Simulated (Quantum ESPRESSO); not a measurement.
Runs of Quantum ESPRESSO 7.5 on YIn. The typed cell holds 2 atoms: a = 3.542 Å, b = 3.542 Å, c = 4.195 Å, α = 90.00°, β = 90.00°, γ = 90.00°. The cell comes from a database or a generator and needn't be the stable form of this composition.

```tsv
task	level	potentials or basis	cell	k mesh	cutoff (eV)	smearing	SCF threshold	most ionic steps	forc conv thr	etot conv thr	ion dynamics	other keys	mesh quality	gap on the mesh (eV)	pressure (GPa)	largest force (eV/Å)
relaxation of the atoms	BP86+D2	SSSP 1.3 efficiency PBE	atoms relaxed	4 × 4 × 3	748	cold 0.05 eV	4e-10 Ry	40	0.0004 Ry/bohr	1e-05 Ry	bfgs	-	coarse	none	-	0.01
relaxation of the atoms	PW91	unnamed-code NC SR PBE	atoms relaxed	4 × 4 × 3	980	fermi-dirac 0.2 eV	1e-07 Ry	40	0.0004 Ry/bohr	1e-05 Ry	bfgs	conv_thr = 1e-07; mixing_ndim = 12	coarse	none	-	0.01
real-space fields	PBE+D2	GBRV 1.5 PBEsol	as given	8 × 8 × 6	612	gaussian 0.2 eV	4e-10 Ry	-	-	-	-	-	not flagged	none	1.6	(a)
single point	PBE	SSSP 1.3 efficiency PBE	as given	8 × 8 × 6	748	fermi-dirac 0.05 eV	4e-10 Ry	-	-	-	-	-	not flagged	none	4.0	1.70
```

Alike in all rows: no spin polarisation.

Problem. Estimate the missing entries.

Solution. (a) 1.93.

Caveats: some runs use coarse meshes; the potentials were made for another functional, which shifts forces and pressure (some runs); pairwise dispersion overbinds metals, which lowers pressure and volume (some runs); forces of over 1 eV/Å show positions far from the minimum, so gaps and moduli don't describe the material at rest (some runs).

A k mesh can miss the band edges, and the runs leave out spin-orbit coupling on In, Y.

A gap of «none» marks a metal or a gap under the smearing width.

Time and hardware: 4 timed runs behind this (inputs of 2 atoms) needed 54 to 78 s of wall time each, on one thread of Intel Xeon 6975P-C (Granite Rapids). Of these: BP86+D2 relaxation, 69 s; PBE single point, 73 s; PW91 relaxation, 78 s. Launch command of the longest: `OMP_NUM_THREADS=1 pw.x -in pw.in > pw.out`. The times give a sense of scale, and aren't a controlled comparison. The hosts were shared with other jobs.
